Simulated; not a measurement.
# ClF: structure types compared, part 4 of 4

2 trial structures of ClF are relaxed, then compared.

DFT PBE, scalar-relativistic, plane waves, PAW. The steps go on from the part before.

## (7) Full relaxation (candidate B)

input.yaml

```yaml
crystal:
  lattice:
    - [2.8667053154, -2.0948364781, 0.0]
    - [2.8667053154, 2.0948364781, 0.0]
    - [-1.0405386849, 0.0, 6.1914395943]
  atoms:
    - { symbol: Cl, position: [0.0, 0.5, 0.0], spin: 0.64 }
    - { symbol: Cl, position: [0.5, 0.0, 0.5], spin: 0.64 }
    - { symbol: F, position: [0.5816, 0.4184, 0.25], spin: 0.38 }
    - { symbol: F, position: [0.4184, 0.5816, 0.75], spin: 0.38 }
basis:
  ecutwfc: 420
kpoints:
  mp_grid: { grid: [14, 14, 8] }
hamiltonian:
  xc: pbe
scf:
  occupations: { method: gaussian, width: 0.1 }
output:
  forces: true
  stress: true
  eigenvalues: true
  populations: true
magnetization:
  spin_polarized: true
relax:
  adjacent_minimum: "off"
  f_tol: 0.01
  max_steps: 80
  cell: { stress_tol: 0.05 }
```

Launch:

```sh
dft run input.yaml --threads 1 --pin off --max-ram 2560MiB --backend cpu --events-out ev --progress --plain --runs-dir out
```

Standard output:

```text
Warning: RAYON_NUM_THREADS=1 ignored (pool sized by the plan → 1); use --threads N
Engine: dft, x86_64-unknown-linux-gnu
Pseudopotentials: kind: paw
Pseudopotential: Cl, paw, valence charge 7, recommended cutoff 420 eV (normal), Cl.paw
Pseudopotential: F, paw, valence charge 7, recommended cutoff 420 eV (normal), F.paw
Functional definition: PBE
  parameter kappa = 0.804
  parameter beta = 0.06672455060314922
  exchange = pbe_x(kappa = kappa, mu = beta*pi^2/3)
  correlation = pbe_c(beta = beta)
Crystal: 4 atoms, lattice volume = 74.363 Å³
Basis set: ecut = 420 eV, 1441 PW (Γ), exchange–correlation on 48×48×90 points (8 copies of the dense FFT grid, shifted against one another)
Bands: 20, of which v1, the nominal top of the filled ones, is band 14 counted from 1 (13 counted from 0)
Symmetry: 4 space group operations
Space group: C2/c (ITA 15), of the structure as read, at distance tolerance 4.2e-5 Å
Magnetic group: BNS 15.85 (UNI 92), of the structure as read, at distance tolerance 4.2e-5 Å
k-points: 429 of 1568
Non-local potential: Cl, projectors of the file, l = 0: 2, l = 1: 2, l = 2: 2
Non-local potential: F, projectors of the file, l = 0: 2, l = 1: 2, l = 2: 1
PAW form: soft (Blöchl's): semilocal exchange-correlation on the pseudo side does not see the compensation charge
PAW one-centre angular grid: Cl, 110 points (default); XC on 64 Gauss nodes
PAW one-centre angular grid: F, 110 points (default); XC on 64 Gauss nodes
Starting moments: Σ|m| = 2.04 μB on 4 of 4 sites
Initial wavefunctions: pseudopotential atomic-orbital guess
Functional: x = pbe(κ = 0.804, μ = 0.2195149727645171), c = pbe(β = 0.06672455060314922)
SCF iter   1: F=—  HF=-3769.162406 eV  |F-HF|=—  |Δ(HF+E_count)|=         —  Δρ=4.27e-2 (↑3.10e-2 ↓4.27e-2)  dr2=3.21e0  dr2_m=6.47e-2  M=1.635 μB ∫|m|=1.640 μB  β_m=0.30  ethr=3.10e-3  ⟨swp⟩=5.4  Hψ=77552  notcnv=0
preconditioner: auto → Kerker (q_TF=auto, 2.318 Å⁻¹)  [metal: Δε(μ)=0.000 eV  Ē_g=14.039 eV  σ=0.100 eV  W_gap=0.00  n_scr=20 (ndim 8)  ℏωp=22.8 eV  f_vac=0.054  D(μ)=5.35/eV (n_scr^D=48)]
spin=Collinear: Kerker preconditioning applied to the charge; magnetization (m = ρ↑ − ρ↓) channel mixes plain (no charge-response kernel on spin).
SCF iter   2: F=—  HF=-3768.678381 eV  |F-HF|=—  |Δ(HF+E_count)|=   4.84e-1  Δρ=1.95e-2 (↑1.19e-2 ↓1.95e-2)  dr2=3.28e-1  dr2_m=4.19e-2  M=1.732 μB ∫|m|=1.738 μB  β_m=0.30  ethr=3.10e-3  ⟨swp⟩=2.7  Hψ=38607  notcnv=0  defer=581
SCF iter   3: F=—  HF=-3768.650277 eV  |F-HF|=—  |Δ(HF+E_count)|=   2.81e-2  Δρ=1.44e-2 (↑8.50e-3 ↓1.44e-2)  dr2=1.73e-1  dr2_m=3.02e-2  M=1.791 μB ∫|m|=1.797 μB  β_m=0.30  ethr=1.17e-3  ⟨swp⟩=1.0  Hψ=17957  notcnv=0  defer=588
SCF iter   4: F=—  HF=-3768.604573 eV  |F-HF|=—  |Δ(HF+E_count)|=   4.57e-2  Δρ=6.51e-3 (↑6.51e-3 ↓6.16e-3)  dr2=1.10e-2  dr2_m=2.35e-2  M=1.845 μB ∫|m|=1.853 μB  β_m=0.30  ethr=6.18e-4  ⟨swp⟩=2.0  Hψ=31474  notcnv=0  defer=586
SCF iter   5: F=—  HF=-3768.617445 eV  |F-HF|=—  |Δ(HF+E_count)|=   1.29e-2  Δρ=5.60e-3 (↑5.60e-3 ↓5.38e-3)  dr2=5.96e-3  dr2_m=1.89e-2  M=1.895 μB ∫|m|=1.904 μB  β_m=0.30  ethr=3.95e-5  ⟨swp⟩=1.6  Hψ=30363  notcnv=0  defer=565
SCF iter   6: F=—  HF=-3768.627216 eV  |F-HF|=—  |Δ(HF+E_count)|=   9.77e-3  Δρ=4.89e-3 (↑4.89e-3 ↓4.30e-3)  dr2=9.21e-4  dr2_m=1.41e-2  M=1.931 μB ∫|m|=1.942 μB  β_m=0.30  ethr=2.13e-5  ⟨swp⟩=2.5  Hψ=28765  notcnv=0  defer=565
SCF iter   7: F=—  HF=-3768.634337 eV  |F-HF|=—  |Δ(HF+E_count)|=   7.12e-3  Δρ=4.23e-3 (↑4.23e-3 ↓3.84e-3)  dr2=7.00e-4  dr2_m=1.09e-2  M=1.964 μB ∫|m|=1.976 μB  β_m=0.30  ethr=3.29e-6  ⟨swp⟩=2.0  Hψ=26987  notcnv=0  defer=565
SCF iter   8: F=—  HF=-3768.639523 eV  |F-HF|=—  |Δ(HF+E_count)|=   5.19e-3  Δρ=3.49e-3 (↑3.49e-3 ↓3.38e-3)  dr2=1.54e-4  dr2_m=7.95e-3  M=1.988 μB ∫|m|=2.002 μB  β_m=1.00  ethr=2.50e-6  ⟨swp⟩=2.0  Hψ=27848  notcnv=0  defer=565
SCF iter   9: F=—  HF=-3768.649165 eV  |F-HF|=—  |Δ(HF+E_count)|=   9.64e-3  Δρ=2.18e-3 (↑2.18e-3 ↓1.75e-3)  dr2=1.37e-3  dr2_m=2.13e-3  M=2.053 μB ∫|m|=2.071 μB  β_m=1.00  ethr=5.50e-7  ⟨swp⟩=3.0  Hψ=37380  notcnv=0  defer=565
SCF iter  10: F=—  HF=-3768.651405 eV  |F-HF|=—  |Δ(HF+E_count)|=   2.24e-3  Δρ=1.38e-3 (↑1.38e-3 ↓9.16e-4)  dr2=9.38e-4  dr2_m=4.99e-4  M=2.082 μB ∫|m|=2.103 μB  β_m=1.00  ethr=5.50e-7  ⟨swp⟩=2.6  Hψ=33443  notcnv=0  defer=565
SCF iter  11: F=—  HF=-3768.652398 eV  |F-HF|=—  |Δ(HF+E_count)|=   9.93e-4  Δρ=1.55e-3 (↑1.55e-3 ↓1.17e-3)  dr2=2.79e-3  dr2_m=1.65e-4  M=2.098 μB ∫|m|=2.120 μB  β_m=0.30  ethr=5.50e-7  ⟨swp⟩=2.0  Hψ=27806  notcnv=0  defer=565
Mixer restart at iter 11: flushing history
spin-set hold released at iteration 11 (site moments contracting): the magnetisation degrees of freedom join the quasi-Newton model from the next iteration; the mixer history was flushed
SCF iter  12: F=—  HF=-3768.652201 eV  |F-HF|=—  |Δ(HF+E_count)|=   1.97e-4  Δρ=9.50e-4 (↑9.50e-4 ↓6.46e-4)  dr2=3.45e-4  dr2_m=1.16e-4  M=2.097 μB ∫|m|=2.119 μB  β_m=0.40  ethr=5.50e-7  ⟨swp⟩=2.0  Hψ=28659  notcnv=0  defer=565
SCF iter  13: F=—  HF=-3768.652337 eV  |F-HF|=—  |Δ(HF+E_count)|=   1.36e-4  Δρ=5.58e-4 (↑5.58e-4 ↓3.27e-4)  dr2=1.10e-4  dr2_m=6.38e-5  M=2.099 μB ∫|m|=2.122 μB  β_m=0.59  ethr=5.50e-7  ⟨swp⟩=2.5  Hψ=28157  notcnv=0  defer=565
SCF iter  14: F=—  HF=-3768.652420 eV  |F-HF|=—  |Δ(HF+E_count)|=   8.34e-5  Δρ=1.58e-4 (↑1.15e-4 ↓1.58e-4)  dr2=3.04e-6  dr2_m=1.13e-5  M=2.102 μB ∫|m|=2.125 μB  β_m=0.80  ethr=3.91e-7  ⟨swp⟩=2.3  Hψ=28107  notcnv=0  defer=565
SCF iter  15: F=—  HF=-3768.652405 eV  |F-HF|=—  |Δ(HF+E_count)|=   1.55e-5  Δρ=2.03e-5 (↑1.91e-5 ↓2.03e-5)  dr2=9.12e-8  dr2_m=2.13e-7  M=2.104 μB ∫|m|=2.127 μB  β_m=0.90  ethr=1.09e-8  ⟨swp⟩=2.0  Hψ=28949  notcnv=0  defer=579
SCF iter  16: F=—  HF=-3768.652405 eV  |F-HF|=—  |Δ(HF+E_count)|=   4.34e-7  Δρ=1.07e-5 (↑1.07e-5 ↓1.06e-5)  dr2=2.48e-8  dr2_m=6.74e-8  M=2.104 μB ∫|m|=2.127 μB  β_m=0.95  ethr=3.26e-10  ⟨swp⟩=7.1  Hψ=79112  notcnv=0
SCF iter  17: F=—  HF=-3768.652406 eV  |F-HF|=—  |Δ(HF+E_count)|=   1.57e-7  Δρ=3.26e-6 (↑3.26e-6 ↓2.75e-6)  dr2=5.41e-10  dr2_m=5.83e-9  M=2.104 μB ∫|m|=2.127 μB  β_m=0.97  ethr=8.85e-11  ⟨swp⟩=4.5  Hψ=59501  notcnv=0
SCF iter  18: F=-3768.652406 eV  HF=-3768.652406 eV  |F-HF|=5.53e-10  |Δ(HF+E_count)|=   1.32e-8  Δρ=1.14e-6 (↑1.14e-6 ↓8.33e-7)  dr2=3.05e-10  dr2_m=5.63e-10  M=2.104 μB ∫|m|=2.127 μB  ethr=1.93e-12  ⟨swp⟩=3.7  Hψ=53086  notcnv=0
SCF 1 converged in 18 iterations: F = -3768.652406 eV  dr2 = 3.05e-10
relax step   1: F+E_penalty+E_count = -3768.65240561 eV  Δ(F+E_penalty+E_count) = +0.000e0 eV  max|allowed force component| = 2.236e-1 eV/Å  Δτ_max = 0.0000 Å  P = -0.496 GPa  Ω = 74.363 Å³  (18 SCF iters, dr2 threshold 1.00e-7 eV, accepted)
[... from here on, the SCF cycles and remarks between the steps are left out, and one step in 2 is shown ...]
relax step   2: F+E_penalty+E_count = -3768.74102675 eV  Δ(F+E_penalty+E_count) = -8.862e-2 eV  max|allowed force component| = 4.464e-1 eV/Å  Δτ_max = 0.0027 Å  P = -0.310 GPa  Ω = 74.445 Å³  energy of the carried Pulay correction = -1.747e-4 eV  (8 SCF iters, dr2 threshold 4.00e-7 eV, accepted)
relax step   4: F+E_penalty+E_count = -3769.51196719 eV  Δ(F+E_penalty+E_count) = -6.169e-1 eV  max|allowed force component| = 7.638e-1 eV/Å  Δτ_max = 0.1384 Å  P = -1.874 GPa  Ω = 73.602 Å³  energy of the carried Pulay correction = +1.628e-3 eV  (16 SCF iters, dr2 threshold 4.00e-7 eV, accepted)
relax step   6: F+E_penalty+E_count = -3770.30899420 eV  Δ(F+E_penalty+E_count) = -2.660e-1 eV  max|allowed force component| = 3.107e-1 eV/Å  Δτ_max = 0.0542 Å  P = +3.654 GPa  Ω = 72.566 Å³  energy of the carried Pulay correction = +3.872e-3 eV  (9 SCF iters, dr2 threshold 4.00e-7 eV, accepted)
relax step   8: F+E_penalty+E_count = -3770.41260025 eV  Δ(F+E_penalty+E_count) = -7.834e-2 eV  max|allowed force component| = 8.279e-2 eV/Å  Δτ_max = 0.0847 Å  P = -0.499 GPa  Ω = 77.393 Å³  energy of the carried Pulay correction = -6.322e-3 eV  (10 SCF iters, dr2 threshold 4.00e-7 eV, accepted)
relax step  10: F+E_penalty+E_count = -3770.42951946 eV  Δ(F+E_penalty+E_count) = -8.744e-4 eV  max|allowed force component| = 1.419e-2 eV/Å  Δτ_max = 0.0101 Å  P = +0.036 GPa  Ω = 76.703 Å³  energy of the carried Pulay correction = -4.904e-3 eV  (8 SCF iters, dr2 threshold 3.04e-7 eV, accepted)
relax step  12: F+E_penalty+E_count = -3770.68484578 eV  Δ(F+E_penalty+E_count) = -2.552e-1 eV  max|allowed force component| = 1.161e-2 eV/Å  Δτ_max = 0.0000 Å  P = +3.819 GPa  Ω = 76.663 Å³  stress off target by 5.94e0 GPa  SCF on the basis re-selected at this cell (its energy is not comparable with the rows above)  (7 SCF iters)
relax step  14: F+E_penalty+E_count = -3770.94211703 eV  Δ(F+E_penalty+E_count) = -9.123e-2 eV  max|allowed force component| = 4.119e-2 eV/Å  Δτ_max = 0.0338 Å  P = +1.047 GPa  Ω = 85.339 Å³  energy of the carried Pulay correction = -3.518e-2 eV  (9 SCF iters, dr2 threshold 4.00e-7 eV, accepted)
relax step  16: F+E_penalty+E_count = -3770.95275081 eV  Δ(F+E_penalty+E_count) = -7.115e-3 eV  max|allowed force component| = 1.703e-2 eV/Å  Δτ_max = 0.0014 Å  P = +0.030 GPa  Ω = 88.142 Å³  energy of the carried Pulay correction = -4.970e-2 eV  (8 SCF iters, dr2 threshold 4.00e-7 eV, accepted)
relax step  18: F+E_penalty+E_count = -3770.95228176 eV  Δ(F+E_penalty+E_count) = +1.320e-3 eV  max|allowed force component| = 1.855e-2 eV/Å  Δτ_max = 0.0116 Å  P = +0.039 GPa  Ω = 88.368 Å³  energy of the carried Pulay correction = -5.071e-2 eV  (8 SCF iters, dr2 threshold 2.83e-8 eV, accepted)
relax step  20: F+E_penalty+E_count = -3770.95262548 eV  Δ(F+E_penalty+E_count) = -5.105e-4 eV  max|allowed force component| = 1.090e-4 eV/Å  Δτ_max = 0.0001 Å  P = +0.001 GPa  Ω = 88.295 Å³  energy of the carried Pulay correction = -5.044e-2 eV  (7 SCF iters, dr2 threshold 1.27e-7 eV, accepted)
relax step  22: F+E_penalty+E_count = -3771.14686040 eV  Δ(F+E_penalty+E_count) = -5.710e-2 eV  max|allowed force component| = 7.220e-3 eV/Å  Δτ_max = 0.0132 Å  P = +1.025 GPa  Ω = 92.808 Å³  energy of the carried Pulay correction = -1.196e-2 eV  (9 SCF iters, dr2 threshold 4.00e-7 eV, accepted)
relax step  24: F+E_penalty+E_count = -3771.15128032 eV  Δ(F+E_penalty+E_count) = +5.294e-3 eV  max|allowed force component| = 1.458e-3 eV/Å  Δτ_max = 0.0119 Å  P = -0.121 GPa  Ω = 99.915 Å³  energy of the carried Pulay correction = -3.946e-2 eV  (8 SCF iters, dr2 threshold 3.30e-7 eV, accepted)
relax step  26: F+E_penalty+E_count = -3771.15373404 eV  Δ(F+E_penalty+E_count) = +5.255e-4 eV  max|allowed force component| = 2.289e-3 eV/Å  Δτ_max = 0.0041 Å  P = +0.003 GPa  Ω = 99.353 Å³  energy of the carried Pulay correction = -3.721e-2 eV  (8 SCF iters, dr2 threshold 2.94e-8 eV, accepted)
relax step  28: F+E_penalty+E_count = -3771.21828271 eV  Δ(F+E_penalty+E_count) = -6.452e-2 eV  max|allowed force component| = 5.054e-4 eV/Å  Δτ_max = 0.0000 Å  P = +0.621 GPa  Ω = 99.345 Å³  stress off target by 1.02e0 GPa  SCF on the basis re-selected at this cell (its energy is not comparable with the rows above)  (7 SCF iters)
relax step  30: F+E_penalty+E_count = -3771.22442446 eV  Δ(F+E_penalty+E_count) = +4.611e-3 eV  max|allowed force component| = 1.038e-2 eV/Å  Δτ_max = 0.0090 Å  P = +0.076 GPa  Ω = 108.091 Å³  energy of the carried Pulay correction = -2.306e-2 eV  (8 SCF iters, dr2 threshold 4.00e-7 eV, accepted)
relax step  32: F+E_penalty+E_count = -3771.22262002 eV  Δ(F+E_penalty+E_count) = +9.509e-4 eV  max|allowed force component| = 8.313e-3 eV/Å  Δτ_max = 0.0001 Å  P = -0.031 GPa  Ω = 108.923 Å³  energy of the carried Pulay correction = -2.556e-2 eV  (7 SCF iters, dr2 threshold 5.83e-8 eV, accepted)
relax step  34: F+E_penalty+E_count = -3771.25859961 eV  Δ(F+E_penalty+E_count) = -3.590e-2 eV  max|allowed force component| = 7.229e-4 eV/Å  Δτ_max = 0.0000 Å  P = +0.224 GPa  Ω = 108.898 Å³  stress off target by 4.09e-1 GPa  SCF on the basis re-selected at this cell (its energy is not comparable with the rows above)  (8 SCF iters)
relax step  36: F+E_penalty+E_count = -3771.25275144 eV  Δ(F+E_penalty+E_count) = +5.857e-3 eV  max|allowed force component| = 7.211e-4 eV/Å  Δτ_max = 0.0089 Å  P = -0.004 GPa  Ω = 115.657 Å³  energy of the carried Pulay correction = -1.452e-2 eV  (8 SCF iters, dr2 threshold 7.51e-8 eV, accepted)
relax step  38: F+E_penalty+E_count = -3771.25304016 eV  Δ(F+E_penalty+E_count) = -6.988e-5 eV  max|allowed force component| = 1.638e-3 eV/Å  Δτ_max = 0.0010 Å  P = +0.001 GPa  Ω = 115.620 Å³  energy of the carried Pulay correction = -1.429e-2 eV  (7 SCF iters, accepted)
relax step  40: F+E_penalty+E_count = -3771.26924750 eV  Δ(F+E_penalty+E_count) = +1.722e-3 eV  max|allowed force component| = 9.980e-4 eV/Å  Δτ_max = 0.0040 Å  P = +0.059 GPa  Ω = 117.883 Å³  energy of the carried Pulay correction = -3.884e-3 eV  (8 SCF iters, dr2 threshold 9.25e-8 eV, accepted)
relax step  42: F+E_penalty+E_count = -3771.27531047 eV  Δ(F+E_penalty+E_count) = -1.020e-2 eV  max|allowed force component| = 4.935e-4 eV/Å  Δτ_max = 0.0000 Å  P = +0.064 GPa  Ω = 120.344 Å³  stress off target by 9.95e-2 GPa  SCF on the basis re-selected at this cell (its energy is not comparable with the rows above)  (7 SCF iters)
[... 6 lines left out ...]
spin=Collinear: Resta preconditioning applied to the charge; magnetization (m = ρ↑ − ρ↓) channel mixes plain (no charge-response kernel on spin).
[... 2 lines left out ...]
Step cancelled. What follows is not a result of the run: it is the report of the last solve that finished, which converged after 7 SCF iterations.
Magnetization: 0.0000 μB (14.0000 up, 14.0000 down)
Absolute magnetization: 0.0000 μB (∫|ρ↑−ρ↓|, with the PAW one-centre terms)
Spin contamination: 0.0000 ħ² per cell (⟨S²⟩ above its minimum at these occupations)
Per-site moments (μB) at R_I (Å): [(-1.9546314501038976e-9, 0.7883837542471878), (-1.9546316263580387e-9, 0.7883837542471877), (2.8520760454457606e-9, 0.7883837542471877), (2.8520761433600045e-9, 0.7883837542471879)]
Free energy (F): -3771.275310 eV
Harris-Foulkes:  -3771.275310 eV  (|F-HF|=2.09e-11)
Internal energy: -3771.275310 eV  (E = F + TS)
E sigma→0 (E₀):  -3771.275310 eV
Fermi energy:    -1.741247 eV
--- Per-component energies (eV) ---
  E_band       = -278.700997
  E_kinetic    = 724.059371
  E_local      = -2591.197898  (includes V_loc(G=0)·N_el)
  E_nonlocal   = 204.217874
  E_hartree    = 974.190653
  E_xc         = -369.344084
  E_vxc        = -442.503209  (∫ρ·V_xc dr)
  E_paw        = -1715.938518  (= ΣΔE_a)
  E_vpaw       = -121.662514  (= ΣTr[D̂ρ^β])
  E_aug_tail   = 0.004221  (compensation charges beyond the density's cutoff)
  E_ewald      = -997.266929
  E_smearing   = -0.000000  (= −TS)
  E_closure    = 0.000000  (closes the sum)
  Σ components = -3771.275310   (vs F -3771.275310, Δ=0.00e0)
--- Forces (eV/Å), atoms counted from 1 ---
  atom   1  Cl     0.00000000    -0.00000000     0.00000000
  atom   2  Cl     0.00000000    -0.00000000     0.00000000
  atom   3  F     -0.00000000     0.00049352     0.00000000
  atom   4  F      0.00000000    -0.00049352    -0.00000000
  max |Σ_I F_I| component: 0.00e0 eV/Å
--- Stress (GPa, compression-positive) ---
        0.043439       0.000000       0.049625
        0.000000       0.092200       0.000000
        0.049625       0.000000       0.055632
  P = ⅓ Tr σ = 0.0638 GPa (0.638 kbar)
--- Band table (eV; the first three rows and the last of 858) ---
  k-point 0 ↑: bands = ["-25.7384", "-25.4873", "-16.8608", "-15.5926", "-9.9496", "-7.9600", "-6.4948", "-6.0660", "-6.0529", "-5.7289", "-3.7352", "-3.5124", "-3.2287", "-2.7302", "-0.8132", "1.4007", "3.9552", "6.7194", "8.4296", "8.5889"]
  k-point 1 ↑: bands = ["-25.7294", "-25.4974", "-16.8198", "-15.6521", "-9.8569", "-8.0022", "-6.4866", "-6.0866", "-6.0704", "-5.8355", "-3.6689", "-3.4553", "-3.2274", "-2.7570", "-0.7441", "1.3063", "4.0547", "6.6291", "8.2682", "8.6512"]
  k-point 2 ↑: bands = ["-25.7034", "-25.5259", "-16.7011", "-15.8143", "-9.5988", "-8.1477", "-6.4632", "-6.1574", "-6.1144", "-6.0327", "-3.5410", "-3.3117", "-3.2271", "-2.8319", "-0.5346", "1.0433", "4.3360", "6.3175", "8.1817", "8.7883"]
  k-point 428 ↓: bands = ["-25.6098", "-25.6098", "-16.2929", "-16.2929", "-8.8092", "-8.8092", "-6.5172", "-6.5172", "-6.2571", "-6.2571", "-3.2924", "-3.2924", "-2.9889", "-2.9889", "0.2581", "0.2581", "6.6578", "6.6578", "8.6655", "8.6655"]
End of that report.
Error: SIGTERM received: cancelled by the caller after 3 completed SCF iterations
```

Wall time 31 min (1 thread of Intel Xeon 6975P-C (Granite Rapids), shared host).

Time ran out before the run ended; nothing from it is used below.

## (8) Results

This closing draws on all 4 parts.

Formation energies count from the elements, computed with the same settings in runs not shown here.

Rows marked E are candidates relaxed earlier by the same steps.

| candidate | start | space group at the end | atoms | volume (Å³/atom) | energy above the lowest (meV/atom) | gap on the mesh (eV) | formation energy (eV/atom) | largest moment (μB) |
| --- | --- | --- | --- | --- | --- | --- | --- | --- |
| E1 | structure listed in a database for this formula (P2_1/c, No. 14) | P2_1/c | 8 | 25.04 | 0.0 | 2.25 | -0.389 | 0.00 |
| A | caesium chloride type (Pm-3m, No. 221) | Pm-3m | 2 | 15.90 | 929.6 | 0.00 | +0.541 | 1.22 |

In words: E1 (P2_1/c) is lowest, 930 meV/atom under A. Other structures, not tried here, may lie lower. With -0.39 eV/atom the lowest lies under the elements, which doesn't yet make it stable against other compounds of them. Candidate B gave no relaxed structure.

These are semilocal Kohn-Sham gaps, which aren't the measured quantity. Such gaps usually fall short of the measured ones.
